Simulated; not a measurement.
# BeCo: properties at the relaxed cell, part 2 of 3

This session takes BeCo and sets out to see whether it has a gap, which orbitals make up the states near it and how charge is shared and see how the gap depends on the functional.

DFT PBE, scalar-relativistic, plane waves, PAW. Earlier steps stand in the parts before. Steps at another level of theory say so in their titles or inputs.

## (3) Level of theory: r2SCAN

input.yaml

```yaml
crystal:
  lattice:
    - [2.5928033935, 0.0, 0.0]
    - [0.0, 2.5928033935, 0.0]
    - [0.0, 0.0, 2.5928033935]
  atoms:
    - { symbol: Be, position: [0.0, 0.0, 0.0] }
    - { symbol: Co, position: [0.5, 0.5, 0.5], spin: 3.0 }
basis:
  ecutwfc: 500
kpoints:
  mp_grid: { grid: [16, 16, 16] }
  band_path:
    path:
      - [[0.0, 0.0, 0.0], [0.0, 0.5, 0.0], [0.5, 0.5, 0.0], [0.0, 0.0, 0.0], [0.5, 0.5, 0.5], [0.0, 0.5, 0.0]]
      - [[0.5, 0.5, 0.5], [0.5, 0.5, 0.0]]
    npoints: 14
hamiltonian:
  xc: r2scan
scf:
  occupations: { method: gaussian, width: 0.1 }
  n_extra_bands: 6
output:
  forces: true
  stress: true
  eigenvalues: true
  populations: true
  dos: { projected: true, de: 0.02, nscf_kmesh: { grid: [24, 24, 24] } }
  bader: true
  write_density: true
  write_potential: true
  elf: true
  volumetric_format: npy
magnetization:
  spin_polarized: true
```

Launch:

```
$ dft run input.yaml --threads 1 --pin off --max-ram 2560MiB --backend cpu --events-out ev --progress --plain --runs-dir out
```

The log of the run:

```text
Warning: RAYON_NUM_THREADS=1 ignored (pool sized by the plan → 1); use --threads N
scf.n_extra_bands = 6 over 10 filled bands (N_el = 19.0): the run solves 16 bands
Engine: dft, aarch64-unknown-linux-gnu
Pseudopotentials: kind: paw
Pseudopotential: Be, paw, valence charge 2, recommended cutoff 500 eV (meta_gga), Be.paw
Pseudopotential: Co, paw, valence charge 17, recommended cutoff 500 eV (meta_gga), Co.paw
Functional definition: r2SCAN
  parameter k0 = 0.174
  parameter k1 = 0.065
  parameter a1 = 4.9479
  exchange = r2scan_x(k0 = k0, k1 = k1, a1 = a1)
  correlation = r2scan_c
Crystal: 2 atoms, lattice volume = 17.430 Å³
Basis set: ecut = 500 eV, 461 PW (Γ), exchange–correlation on 80×80×80 points (64 copies of the dense FFT grid, shifted against one another)
Bands: 16, of which v1, the nominal top of the filled ones, is band 10 counted from 1 (9 counted from 0)
Symmetry: 48 space group operations
Space group: Pm-3m (ITA 221), of the structure as read, at distance tolerance 2.6e-5 Å
Magnetic group: BNS 221.92 (UNI 1594), of the structure as read, at distance tolerance 2.6e-5 Å
k-points: 165 of 4096
Non-local potential: Be, projectors of the file, l = 0: 2, l = 1: 2, l = 2: 1
Non-local potential: Co, projectors of the file, l = 0: 3, l = 1: 2, l = 2: 3, l = 3: 1
PAW form: soft (Blöchl's): semilocal exchange-correlation on the pseudo side does not see the compensation charge
PAW frozen core: Be, regenerated for the run's functional (the file was generated under x = pbe(κ = 0.804, μ = 0.2195149727645171), c = pbe(β = 0.06672455060314922))
PAW frozen core: Co, regenerated for the run's functional (the file was generated under x = pbe(κ = 0.804, μ = 0.2195149727645171), c = pbe(β = 0.06672455060314922))
PAW one-centre angular grid: Be, 302 points (default); XC on 255 of its mesh's 2635 points in the sphere
PAW one-centre angular grid: Co, 590 points (default); XC on 160 Gauss nodes
Initial density: superposition of atomic densities (chi_scale 0.1, normalization cell)
Starting moments: Σ|m| = 3 μB on 1 of 2 sites
Initial wavefunctions: pseudopotential atomic-orbital guess
Functional: x = r2scan, c = r2scan; τ floored in thin density (d = 2e-4 eV/Å³)
SCF iter   1: F=—  HF=-5224.419665 eV  |F-HF|=—  |Δ(HF+E_count)|=         —  Δρ=1.15e-1 (↑1.15e-1 ↓5.33e-2)  dr2=3.28e0  dr2_τ=3.15e-2  dr2_m=2.50e-1  M=2.223 μB ∫|m|=2.489 μB  β_m=1.00  ethr=3.10e-3  ⟨swp⟩=5.0  Hψ=25478  notcnv=0
Mixer restart at iter 1: flushing history
preconditioner: auto → none  [metal: Δε(μ)=0.019 eV  Ē_g=13.882 eV  σ=0.100 eV  W_gap=0.11  n_scr=6 (ndim 8)  ℏωp=29.5 eV  f_vac=0.000  D(μ)=2.05/eV (n_scr^D=26)  sad-step TF]
SCF iter   2: F=—  HF=-5223.634408 eV  |F-HF|=—  |Δ(HF+E_count)|=   7.85e-1  Δρ=2.65e-2 (↑2.65e-2 ↓1.30e-2)  dr2=2.15e-1  dr2_τ=1.52e-2  dr2_m=2.77e-2  M=1.978 μB ∫|m|=2.393 μB  β_m=1.00  ethr=3.10e-3  ⟨swp⟩=2.5  Hψ=11703  notcnv=0  defer=573  κ⁻¹=1.0e0(r=1)
SCF iter   3: F=—  HF=-5224.857888 eV  |F-HF|=—  |Δ(HF+E_count)|=         —  Δρ=1.86e-1 (↑1.86e-1 ↓1.33e-1)  dr2=4.47e-1  dr2_τ=3.74e-2  dr2_m=4.00e0  M=0.770 μB ∫|m|=1.066 μB  β_m=1.00  ethr=1.13e-3  ⟨swp⟩=2.0  Hψ=7552  notcnv=0  defer=577
Mixer restart at iter 3: flushing history
SCF iter   4: F=—  HF=-5226.619694 eV  |F-HF|=—  |Δ(HF+E_count)|=    1.76e0  Δρ=1.97e-1 (↑1.52e-1 ↓1.97e-1)  dr2=1.36e1  dr2_τ=3.44e-2  dr2_m=9.02e-2  M=0.616 μB ∫|m|=0.857 μB  β_m=1.00  ethr=2.63e-4  ⟨swp⟩=3.5  Hψ=13707  notcnv=0  defer=542
SCF iter   5: F=—  HF=-5225.696700 eV  |F-HF|=—  |Δ(HF+E_count)|=   9.23e-1  Δρ=7.71e-2 (↑7.71e-2 ↓5.60e-2)  dr2=1.57e0  dr2_τ=1.99e-2  dr2_m=1.95e-2  M=0.598 μB ∫|m|=0.784 μB  β_m=1.00  ethr=2.63e-4  ⟨swp⟩=3.1  Hψ=15827  notcnv=0  defer=578  κ⁻¹=1.0e0(r=1)
SCF iter   6: F=—  HF=-5225.175885 eV  |F-HF|=—  |Δ(HF+E_count)|=   5.21e-1  Δρ=8.07e-3 (↑7.94e-3 ↓8.07e-3)  dr2=5.03e-2  dr2_τ=3.64e-4  dr2_m=2.15e-5  M=0.613 μB ∫|m|=0.799 μB  β_m=1.00  ethr=2.63e-4  ⟨swp⟩=2.9  Hψ=13560  notcnv=0  defer=580  κ⁻¹=1.9e-3(r=2)
SCF iter   7: F=—  HF=-5225.203724 eV  |F-HF|=—  |Δ(HF+E_count)|=   2.78e-2  Δρ=7.93e-3 (↑4.75e-3 ↓7.93e-3)  dr2=2.87e-2  dr2_τ=9.72e-5  dr2_m=6.03e-4  M=0.600 μB ∫|m|=0.780 μB  β_m=1.00  ethr=2.63e-4  ⟨swp⟩=1.1  Hψ=7240  notcnv=0  defer=579  κ⁻¹=5.9e-5(r=3)
SCF iter   8: F=—  HF=-5225.236035 eV  |F-HF|=—  |Δ(HF+E_count)|=   3.23e-2  Δρ=4.57e-3 (↑2.16e-3 ↓4.57e-3)  dr2=1.34e-3  dr2_τ=1.57e-5  dr2_m=1.68e-3  M=0.558 μB ∫|m|=0.727 μB  β_m=1.00  ethr=1.51e-4  ⟨swp⟩=2.2  Hψ=7851  notcnv=0  defer=580  κ⁻¹=1.7e-6(r=4)
SCF iter   9: F=—  HF=-5225.239561 eV  |F-HF|=—  |Δ(HF+E_count)|=   3.53e-3  Δρ=1.95e-3 (↑6.49e-4 ↓1.95e-3)  dr2=4.38e-4  dr2_τ=2.50e-6  dr2_m=2.04e-4  M=0.526 μB ∫|m|=0.687 μB  β_m=1.00  ethr=7.07e-6  ⟨swp⟩=1.8  Hψ=7403  notcnv=0  defer=580  κ⁻¹=1.0e-6(r=5)
SCF iter  10: F=—  HF=-5225.241454 eV  |F-HF|=—  |Δ(HF+E_count)|=   1.89e-3  Δρ=9.77e-4 (↑9.22e-4 ↓9.77e-4)  dr2=2.02e-5  dr2_τ=6.96e-7  dr2_m=1.18e-4  M=0.505 μB ∫|m|=0.659 μB  β_m=1.00  ethr=2.31e-6  ⟨swp⟩=2.2  Hψ=7353  notcnv=0  defer=581  κ⁻¹=3.0e-7(r=6)
SCF iter  11: F=—  HF=-5225.241940 eV  |F-HF|=—  |Δ(HF+E_count)|=   4.86e-4  Δρ=5.31e-4 (↑5.31e-4 ↓4.26e-4)  dr2=1.35e-5  dr2_τ=3.30e-7  dr2_m=1.86e-5  M=0.490 μB ∫|m|=0.638 μB  β_m=1.00  ethr=1.06e-7  ⟨swp⟩=2.0  Hψ=8534  notcnv=0  defer=581  κ⁻¹=2.8e-8(r=7)
SCF iter  12: F=—  HF=-5225.242231 eV  |F-HF|=—  |Δ(HF+E_count)|=   2.91e-4  Δρ=5.84e-4 (↑5.84e-4 ↓5.51e-4)  dr2=1.11e-6  dr2_τ=3.69e-7  dr2_m=4.97e-5  M=0.482 μB ∫|m|=0.626 μB  β_m=1.00  ethr=7.11e-8  ⟨swp⟩=2.0  Hψ=8462  notcnv=0  defer=581  κ⁻¹=6.8e-9(r=8)
SCF iter  13: F=—  HF=-5225.242250 eV  |F-HF|=—  |Δ(HF+E_count)|=   1.88e-5  Δρ=1.80e-4 (↑1.80e-4 ↓1.70e-4)  dr2=1.34e-7  dr2_τ=4.09e-8  dr2_m=4.79e-6  M=0.477 μB ∫|m|=0.617 μB  β_m=1.00  ethr=5.85e-9  ⟨swp⟩=2.3  Hψ=8663  notcnv=0  defer=581  κ⁻¹=1.3e-7(r=8)
SCF iter  14: F=—  HF=-5225.242251 eV  |F-HF|=—  |Δ(HF+E_count)|=   1.22e-6  Δρ=3.07e-5 (↑9.55e-6 ↓3.07e-5)  dr2=1.62e-7  dr2_τ=1.12e-9  dr2_m=2.16e-8  M=0.475 μB ∫|m|=0.615 μB  β_m=1.00  ethr=7.07e-10  ⟨swp⟩=2.0  Hψ=8474  notcnv=0  defer=581  κ⁻¹=4.9e-7(r=8)
SCF iter  15: F=—  HF=-5225.242251 eV  |F-HF|=—  |Δ(HF+E_count)|=   1.81e-8  Δρ=9.00e-6 (↑9.00e-6 ↓5.31e-6)  dr2=1.76e-8  dr2_τ=1.59e-10  dr2_m=7.37e-10  M=0.475 μB ∫|m|=0.615 μB  β_m=1.00  ethr=7.07e-10  ⟨swp⟩=2.4  Hψ=7809  notcnv=0  defer=581  κ⁻¹=3.7e-8(r=8)
SCF iter  16: F=—  HF=-5225.242251 eV  |F-HF|=—  |Δ(HF+E_count)|=   2.09e-8  Δρ=5.16e-6 (↑2.68e-6 ↓5.16e-6)  dr2=9.92e-10  dr2_τ=3.88e-11  dr2_m=2.17e-9  M=0.475 μB ∫|m|=0.615 μB  β_m=1.00  ethr=9.25e-11  ⟨swp⟩=9.9  Hψ=30873  notcnv=0  κ⁻¹=2.6e-7(r=8)
SCF iter  17: F=-5225.242251 eV  HF=-5225.242251 eV  |F-HF|=2.15e-9  |Δ(HF+E_count)|=   1.76e-8  Δρ=1.74e-6 (↑1.74e-6 ↓1.59e-6)  dr2=2.53e-11  dr2_τ=1.28e-11  dr2_m=4.30e-10  M=0.475 μB ∫|m|=0.615 μB  ethr=5.22e-12  ⟨swp⟩=6.2  Hψ=21253  notcnv=0
SCF 1 converged in 17 iterations: F = -5225.242251 eV  dr2 = 2.53e-11
this state was not tested for a lower state beside it, because the mixer in use, unlike msr1, does not test its closes by its own steps (another_mixer; see scf.mixing.algorithm and scf.lower_state_search)
NSCF: frozen V_eff on 86 k-points
NSCF: frozen V_eff on 455 k-points
SCF converged after 17 iterations
Magnetization: 0.4750 μB (9.7375 up, 9.2625 down)
Absolute magnetization: 0.6149 μB (∫|ρ↑−ρ↓|, with the PAW one-centre terms)
Spin contamination: 0.0083 ħ² per cell (⟨S²⟩ above its minimum at these occupations)
Per-site moments (μB) at R_I (Å): [(-0.03763820751943947, 0.9262413623881688), (0.5385708272989965, 0.9262413623881688)]
Free energy (F): -5225.242251 eV
Harris-Foulkes:  -5225.242251 eV  (|F-HF|=2.15e-9)
Internal energy: -5225.234168 eV  (E = F + TS)
E sigma→0 (E₀):  -5225.238210 eV
Entropy (-TS):   -0.008083 eV (-4.041 meV/atom)
Fermi energy:    14.596806 eV
--- Per-component energies (eV) ---
  E_band       = -306.659792
  E_kinetic    = 478.690869
  E_local      = -3385.759241  (includes V_loc(G=0)·N_el)
  E_nonlocal   = 460.903028
  E_hartree    = 1444.342074
  E_xc         = -177.613989
  E_vxc        = -254.278694  (∫ρ·V_xc dr)
  E_paw        = -1585.591059  (= ΣΔE_a)
  E_vpaw       = -510.937118  (= ΣTr[D̂ρ^β])
  E_aug_tail   = 0.000041  (compensation charges beyond the density's cutoff)
  E_vtau       = 16.037489  (kinetic-family band-sum trace: ∫τ·v_τ [+ j·A + Jᵃ·Aᵃ] dr)
  E_ewald      = -2459.898657
  E_core_change = -0.307233  (= ΣΔE_core)
  E_smearing   = -0.008083  (= −TS)
  E_closure    = 0.000000  (closes the sum)
  Σ components = -5225.242251   (vs F -5225.242251, Δ=0.00e0)
--- Forces (eV/Å), atoms counted from 1 ---
  atom   1  Be    -0.00000000     0.00000000    -0.00000000
  atom   2  Co     0.00000000     0.00000000    -0.00000000
  max |Σ_I F_I| component: 6.61e-29 eV/Å
--- Stress (GPa, compression-positive) ---
       -4.642503       0.000000       0.000000
       -0.000000      -4.642503       0.000000
        0.000000       0.000000      -4.642503
  P = ⅓ Tr σ = -4.6425 GPa (-46.425 kbar)
--- Band table (eV; the first three rows and the last of 330) ---
  k-point 0 ↑: bands = ["-83.8396", "-45.6152", "-45.6152", "-45.6152", "4.3321", "11.5601", "11.5601", "14.0073", "14.0073", "14.0073", "22.8676", "22.8676", "22.8676", "30.2580", "30.2580", "37.9491"]
  k-point 1 ↑: bands = ["-83.8392", "-45.6198", "-45.6148", "-45.6148", "4.4171", "11.5700", "11.5788", "13.9524", "13.9524", "14.0111", "22.3392", "23.0048", "23.0048", "30.2653", "30.8373", "37.9651"]
  k-point 2 ↑: bands = ["-83.8380", "-45.6331", "-45.6136", "-45.6136", "4.6694", "11.5909", "11.6327", "13.8015", "13.8015", "14.0219", "21.1212", "23.4023", "23.4023", "30.2871", "32.1610", "38.0339"]
  k-point 164 ↓: bands = ["-82.9876", "-44.8990", "-44.8990", "-44.8990", "10.5986", "10.5986", "10.5986", "15.6947", "15.6947", "21.4844", "21.4844", "21.4844", "22.3592", "22.3592", "22.3592", "24.0356"]
--- Löwdin populations: 2 sites ---
  site symbol       q [e]    m [muB]
     0     Be      1.0381    -0.0114
     1     Co     17.2138     0.5339
  spilling = 0.039373 (of n_electrons = 19.000000)
--- Bader charges: 2 sites ---
  site symbol  charge [e]  shift [e]    m [muB]
     0     Be      1.5466     0.0005    -0.0175
     1     Co     -1.5466     0.0005     0.4925
  estimated error of the sums over rays = 1.2e-4 e
```

It took 53 s on 1 thread of Arm Neoverse V1, shared host; peak memory 0.42 GiB.

Per atom:

| atom | moment in the atom's sphere (μB) | Löwdin electrons | Bader charge (e) | Bader volume (Å³) |
| --- | --- | --- | --- | --- |
| Be1 | -0.04 | 1.04 | +1.55 | 2.0 |
| Co2 | 0.54 | 17.21 | -1.55 | 15.5 |

The Löwdin counts miss 0.75 of the 19 electrons, which the atomic orbitals do not span, so they are no charges.

bands.tsv at the labelled points (eV, zero at the Fermi level; the bands nearest the Fermi level):

```tsv
point	band 9 up	band 8 dn	band 10 up	band 9 dn	band 10 dn	band 11 up	band 11 dn	band 12 up
Γ	-0.59	0.25	-0.59	0.25	0.25	8.27	8.20	8.27
X	-1.78	-1.06	-0.49	-1.06	0.36	1.21	1.79	13.38
M	-1.34	-1.58	-1.34	-0.56	-0.56	0.37	1.05	6.58
Γ	-0.59	0.25	-0.59	0.25	0.25	8.27	8.20	8.27
R	0.42	1.10	6.86	1.10	6.89	6.86	6.89	6.86
X	-1.78	-1.06	-0.49	-1.06	0.36	1.21	1.79	13.38
R	0.42	1.10	6.86	1.10	6.89	6.86	6.89	6.86
M	-1.34	-1.58	-1.34	-0.56	-0.56	0.37	1.05	6.58
```

States per cell in windows of 1 eV, from dos.tsv and pdos.tsv (zero at the Fermi level):

```csv
from,to,total,Be 2s,Co 4s,Co 3d
-8,-7,0.26,0.10,0.14,0.01
-7,-6,0.36,0.12,0.19,0.05
-6,-5,0.43,0.13,0.17,0.11
-5,-4,0.96,0.29,0.09,0.52
-4,-3,1.45,0.11,0.17,1.00
-3,-2,1.95,0.04,0.03,1.66
-2,-1,2.65,0.05,0.03,2.40
-1,0,2.64,0.05,0.05,2.43
0,1,0.80,0.03,0.03,0.66
1,2,0.75,0.04,0.12,0.44
2,3,0.61,0.06,0.09,0.25
3,4,0.40,0.04,0.04,0.10
4,5,0.25,0.02,0.02,0.04
5,6,0.12,0.01,0.01,0.01
```

Below -8 eV lie 8 or so more states.

Density in a lattice plane of the grid's cell (edges 2.59 and 2.59 Å, at 0.000 of the third edge), which holds Be.

Ten even steps from '0' (0.05 e/Å³) to '9' (0.36 e/Å³):
```
012345667666666676654321
223456677766666777665432
344566777777777777766544
555667777777777777776655
666777777777777777777766
667777777788888777777776
667777778888888887777776
666777778889998887777766
666677778899999887777666
666677778899999887777666
666677778899999887777666
666777778889998887777766
667777778888888887777776
667777777788888777777776
666777777777777777777766
555667777777777777776655
344566777777777777766544
223456677766666777665432
012345667666666676654321
001345666666666666654310
```
Columns run along the first of these edges and rows up along the second, over one cell in 24 and 20 even steps from the bottom left corner. Atoms in the plane (fractional): Be at (0.00, 0.00).

ELF in the same plane.

Ten even steps from ' ' (0.00) to '@' (0.51):
```
        ..--++##%%@@@@@@@@@@@@@@%%##++--..      
      ..::==**%%@@@@@@@@@@@@@@@@@@%%**==::..    
    ..::--++##%%@@@@@@@@@@@@@@@@@@%%##++--::..  
::----==**##%%@@@@@@%%%%%%%%%%@@@@@@%%##**==----
++++**####%%@@@@@@%%%%%%%%%%%%%%@@@@@@%%####**++
##%%%%%%@@@@@@@@%%%%%%%%%%%%%%%%%%@@@@@@@@%%%%%%
@@@@@@@@@@@@%%%%%%%%##########%%%%%%%%@@@@@@@@@@
@@@@@@@@@@@@%%%%%%##############%%%%%%@@@@@@@@@@
@@@@@@@@@@%%%%%%##################%%%%%%@@@@@@@@
@@@@@@@@@@%%%%%%##################%%%%%%@@@@@@@@
@@@@@@@@@@%%%%%%##################%%%%%%@@@@@@@@
@@@@@@@@@@@@%%%%%%##############%%%%%%@@@@@@@@@@
@@@@@@@@@@@@%%%%%%%%##########%%%%%%%%@@@@@@@@@@
##%%%%%%@@@@@@@@%%%%%%%%%%%%%%%%%%@@@@@@@@%%%%%%
++++**####%%@@@@@@%%%%%%%%%%%%%%@@@@@@%%####**++
::----==**##%%@@@@@@%%%%%%%%%%@@@@@@%%##**==----
    ..::--++##%%@@@@@@@@@@@@@@@@@@%%##++--::..  
      ..::==**%%@@@@@@@@@@@@@@@@@@%%**==::..    
        ..--++##%%@@@@@@@@@@@@@@%%##++--..      
        ..::++##%%@@@@@@@@@@@@@@%%##++::..      
```
Columns run along the first of these edges and rows up along the second, over one cell in 24 and 20 even steps from the bottom left corner. Atoms in the plane (fractional): Be at (0.00, 0.00).

Both are smooth fields of the valence electrons: close to the nuclei they are not physical.

Spin density (up less down) in a lattice plane of the grid's cell (edges 2.59 and 2.59 Å, at 0.000 of the third edge), which holds Be.

Ten even steps from ' ' (-0.01 e/Å³) to '@' (0.00 e/Å³):
```
**++==--..          ..........          ..--==++
++==--::..        ..............        ..::--==
::::....        ....::::::::::....        ....::
              ..::::----------::::..            
          ....::----==========----::....        
        ....::--====++++++++++====--::....      
      ....::--====++**********++====--::....    
  ......::----==++**##%%%%%%##**++==----::......
......::::--==++**##%%@@@@@@%%##**++==--::::....
......::::--==++**##%%@@@@@@%%##**++==--::::....
......::::--==++**##%%@@@@@@%%##**++==--::::....
  ......::----==++**##%%%%%%##**++==----::......
      ....::--====++**********++====--::....    
        ....::--====++++++++++====--::....      
          ....::----==========----::....        
              ..::::----------::::..            
::::....        ....::::::::::....        ....::
++==--::..        ..............        ..::--==
**++==--..          ..........          ..--==++
%%##++--..          ..........          ..--++##
```
Columns run along the first of these edges and rows up along the second, over one cell in 24 and 20 even steps from the bottom left corner. Atoms in the plane (fractional): Be at (0.00, 0.00).

The highest ELF values outside the cores: 0.51 on the Be–Be line, 1.2 Å from Be.

(Part 2 of 3 ends here.)
